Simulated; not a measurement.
# GaGeHCl (quartet): geometry optimisation

Aim: relax a generated start of GaGeHCl (quartet) and see which bonds hold.

Computed with an electronic-structure code, Gaussian basis. Level: UKS PBE0/def2-TZVP.

## 1. The starting structure

4 atoms, charge 0, spin multiplicity 4.

Atoms are counted from 1 here; the program's logs count them from 0.

Bond lengths: Cl1–Ga2 2.171 Å, Ga2–Ge3 2.440 Å, Ge3–H4 1.639 Å. Angles: Cl1–Ga2–Ge3 141.7°, Ga2–Ge3–H4 168.0°.

As a file:

```xyz
4
ClGaGeH
Cl   -2.39252   -1.04652   -0.02784
Ga   -0.67284    0.27710    0.01868
Ge    1.76683    0.24640   -0.00387
H     3.36512   -0.11552   -0.03450
```

The start was built by rule and, where that kept it together, relaxed with GFN2-xTB. Sticks and bond lists go by distance. No spin-orbit coupling is included. 

## 2. The run

Contents of in.yaml:

```yaml
crystal:
  periodic: [false, false, false]
  atoms:
    - {symbol: Cl, position_ang: [-2.392521, -1.046521, -0.027842]}
    - {symbol: Ga, position_ang: [-0.672843, 0.277096, 0.018684]}
    - {symbol: Ge, position_ang: [1.766834, 0.246404, -0.003866]}
    - {symbol: H, position_ang: [3.365122, -0.115519, -0.034500]}
basis:
  gaussian: {orbitals: def2-TZVP}
magnetization: {spin_polarized: true, initial_magnetization: 3}
hamiltonian: {xc: pbe0}
relax: {f_tol: 0.004, max_steps: 80}
```

Command:

```console
> dft run in.yaml --threads 1 --pin off --events-out ev --progress --plain --max-ram 2176MiB
```

The program printed:

```text
Functional definition: PBE0
  name "PBE0"
  cite "Adamo & Barone, J. Chem. Phys. 110, 6158 (1999) doi:10.1063/1.478522"
  cite "Perdew, Burke & Ernzerhof, Phys. Rev. Lett. 77, 3865 (1996) doi:10.1103/PhysRevLett.77.3865"
  parent pbe
  parameter a = 0.25
  parameter kappa = 0.804
  parameter beta = 0.06672455060314922
  exchange = (1 - a)*pbe_x(kappa = kappa, mu = beta*pi^2/3) + a*exact_x
  correlation = pbe_c(beta = beta)
968 factors; integrals over basis functions are off by at most 2.5e-4 eV
mean field evaluation 1: about -121415.4373 eV, gradient 1.8e1 eV
mean field evaluation 2: about -121414.6777 eV, gradient 2.5e1 eV
mean field evaluation 4: about -121416.5313 eV, gradient 8.8e-1 eV
mean field evaluation 8: about -121416.5626 eV, gradient 5.4e-2 eV
mean field evaluation 16: about -121416.5627 eV, gradient 5.6e-5 eV
mean field -121416.56267379 eV, -4461.9763791598 hartree, gradient 5.6e-5 eV, S^2 3.758549; 0 other end points of the search recorded, 0 dependent functions left out
the calculation of the forces begins
reference -121416.56270263 eV, -4461.9763802195 hartree; 42, 39 occupied and 97, 100 virtual orbitals, 968 factors
relax step   1: F+E_penalty+E_count = -121416.56267379 eV  Δ(F+E_penalty+E_count) = +0.000e0 eV  max|allowed force component| = 9.043e-1 eV/Å  Δτ_max = 0.0000 Å  (33 SCF iters, accepted)
these checks for a lower state are left out or cut short: starts, cluster_reference, orbital_swaps, neighbouring_geometries, increment
968 factors; integrals over basis functions are off by at most 2.5e-4 eV
mean field -121416.66236393 eV, -4461.9800427050 hartree, gradient 2.3e-5 eV, S^2 3.757189; 0 other end points of the search recorded, 0 dependent functions left out
the calculation of the forces begins
reference -121416.66239281 eV, -4461.9800437662 hartree; 42, 39 occupied and 97, 100 virtual orbitals, 968 factors
relax step   2: F+E_penalty+E_count = -121416.66236393 eV  Δ(F+E_penalty+E_count) = -9.969e-2 eV  max|allowed force component| = 4.439e-1 eV/Å  Δτ_max = 0.1702 Å  (36 SCF iters, accepted)
these checks for a lower state are left out or cut short: starts, cluster_reference, orbital_swaps, neighbouring_geometries, increment
968 factors; integrals over basis functions are off by at most 2.4e-4 eV
mean field evaluation 32: about -121416.7207 eV, gradient 2.2e-3 eV
mean field -121416.72066378 eV, -4461.9821851846 hartree, gradient 1.2e-5 eV, S^2 3.756844; 0 other end points of the search recorded, 0 dependent functions left out
the calculation of the forces begins
reference -121416.72069274 eV, -4461.9821862490 hartree; 42, 39 occupied and 97, 100 virtual orbitals, 968 factors
relax step   3: F+E_penalty+E_count = -121416.72066378 eV  Δ(F+E_penalty+E_count) = -5.830e-2 eV  max|allowed force component| = 2.577e-1 eV/Å  Δτ_max = 0.1478 Å  (36 SCF iters, accepted)
these checks for a lower state are left out or cut short: starts, cluster_reference, orbital_swaps, neighbouring_geometries, increment
968 factors; integrals over basis functions are off by at most 2.6e-4 eV
mean field -121416.75461802 eV, -4461.9834329801 hartree, gradient 1.7e-5 eV, S^2 3.756721; 0 other end points of the search recorded, 0 dependent functions left out
the calculation of the forces begins
reference -121416.75464627 eV, -4461.9834340181 hartree; 42, 39 occupied and 97, 100 virtual orbitals, 968 factors
relax step   4: F+E_penalty+E_count = -121416.75461802 eV  Δ(F+E_penalty+E_count) = -3.395e-2 eV  max|allowed force component| = 2.596e-1 eV/Å  Δτ_max = 0.1943 Å  (36 SCF iters, accepted)
these checks for a lower state are left out or cut short: starts, cluster_reference, orbital_swaps, neighbouring_geometries, increment
968 factors; integrals over basis functions are off by at most 2.8e-4 eV
mean field -121416.76194728 eV, -4461.9837023254 hartree, gradient 1.2e-5 eV, S^2 3.756581; 0 other end points of the search recorded, 0 dependent functions left out
the calculation of the forces begins
reference -121416.76197536 eV, -4461.9837033575 hartree; 42, 39 occupied and 97, 100 virtual orbitals, 968 factors
relax step   5: F+E_penalty+E_count = -121416.76194728 eV  Δ(F+E_penalty+E_count) = -7.329e-3 eV  max|allowed force component| = 1.608e-1 eV/Å  Δτ_max = 0.0628 Å  (37 SCF iters, accepted)
these checks for a lower state are left out or cut short: starts, cluster_reference, orbital_swaps, neighbouring_geometries, increment
968 factors; integrals over basis functions are off by at most 2.9e-4 eV
mean field -121416.76441112 eV, -4461.9837928699 hartree, gradient 1.0e-5 eV, S^2 3.756485; 0 other end points of the search recorded, 0 dependent functions left out
the calculation of the forces begins
reference -121416.76443916 eV, -4461.9837939004 hartree; 42, 39 occupied and 97, 100 virtual orbitals, 968 factors
relax step   6: F+E_penalty+E_count = -121416.76441112 eV  Δ(F+E_penalty+E_count) = -2.464e-3 eV  max|allowed force component| = 1.226e-2 eV/Å  Δτ_max = 0.0342 Å  (37 SCF iters, accepted)
these checks for a lower state are left out or cut short: starts, cluster_reference, orbital_swaps, neighbouring_geometries, increment
968 factors; integrals over basis functions are off by at most 3.0e-4 eV
mean field evaluation 64: about -121416.7644 eV, gradient 2.3e-5 eV
mean field -121416.76442749 eV, -4461.9837934714 hartree, gradient 2.3e-5 eV, S^2 3.756480; 0 other end points of the search recorded, 0 dependent functions left out
the calculation of the forces begins
reference -121416.76445553 eV, -4461.9837945018 hartree; 42, 39 occupied and 97, 100 virtual orbitals, 968 factors
relax step   7: F+E_penalty+E_count = -121416.76442749 eV  Δ(F+E_penalty+E_count) = -1.637e-5 eV  max|allowed force component| = 1.646e-3 eV/Å  Δτ_max = 0.0037 Å  (30 SCF iters, accepted)
968 factors; integrals over basis functions are off by at most 3.0e-4 eV
mean field -121416.76442749 eV, -4461.9837934714 hartree, gradient 2.3e-5 eV, S^2 3.756480; 1 other end points of the search recorded, 0 dependent functions left out
the calculation of the forces begins
reference -121416.76445553 eV, -4461.9837945018 hartree; 42, 39 occupied and 97, 100 virtual orbitals, 968 factors
Total energy: -121416.76445553 eV, -4461.9837945018 hartree
Atom 0 at    -1.919817    -1.230870    -0.040489 Å, force    -0.000023    -0.000672    -0.000031 eV/Å
Atom 1 at    -0.666224     0.537494     0.030709 Å, force     0.000256     0.001066     0.000047 eV/Å
Atom 2 at     1.740584     0.538237     0.009903 Å, force     0.001058    -0.001646    -0.000086 eV/Å
Atom 3 at     2.912049    -0.483401    -0.047647 Å, force    -0.001291     0.001252     0.000069 eV/Å
Dipole moment:     0.244842     0.273376     0.010565 e Å
```

Wall time 65 s (1 thread of Intel Xeon Platinum 8488C, shared host); peak memory 0.46 GiB.

Step by step:

| step | energy from step 1 (eV) | largest force component (eV/Å) |
| --- | --- | --- |
| 1 | 0.0000 | 0.9043 |
| 2 | -0.0997 | 0.4439 |
| 3 | -0.1580 | 0.2577 |
| 4 | -0.1919 | 0.2596 |
| 5 | -0.1993 | 0.1608 |
| 6 | -0.2017 | 0.0123 |
| 7 | -0.2018 | 0.0016 |

Bond lengths before and after, largest changes first:

| bond | before (Å) | after (Å) | change (Å) |
| --- | --- | --- | --- |
| Ge3–H4 | 1.639 | 1.555 | -0.084 |
| Ga2–Ge3 | 2.440 | 2.407 | -0.033 |
| Cl1–Ga2 | 2.171 | 2.169 | -0.002 |

Mulliken charges at the end point, from the report:

| atom | value (e) |
| --- | --- |
| Cl1 | -0.27 |
| Ga2 | 0.38 |
| Ge3 | -0.17 |
| H4 | 0.07 |

At the end: Bond lengths: Cl1–Ga2 2.169 Å, Ga2–Ge3 2.407 Å, Ge3–H4 1.555 Å. Angles: Cl1–Ga2–Ge3 125.3°, Ga2–Ge3–H4 138.9°.

## 3. What came out

```
                  quantity            value
                     steps                7
             energy gained         0.202 eV
shift from the start (rms)          0.434 Å
              total energy  -121416.7645 eV
             dipole moment           1.76 D
                      ⟨S²⟩            3.756
```

The bonds of the start are those of the end. Ge3–H4 went from 1.639 to 1.555 Å. No vibrations were run, so this is a stationary point, not a proven minimum, and this spin need not be the ground state's.
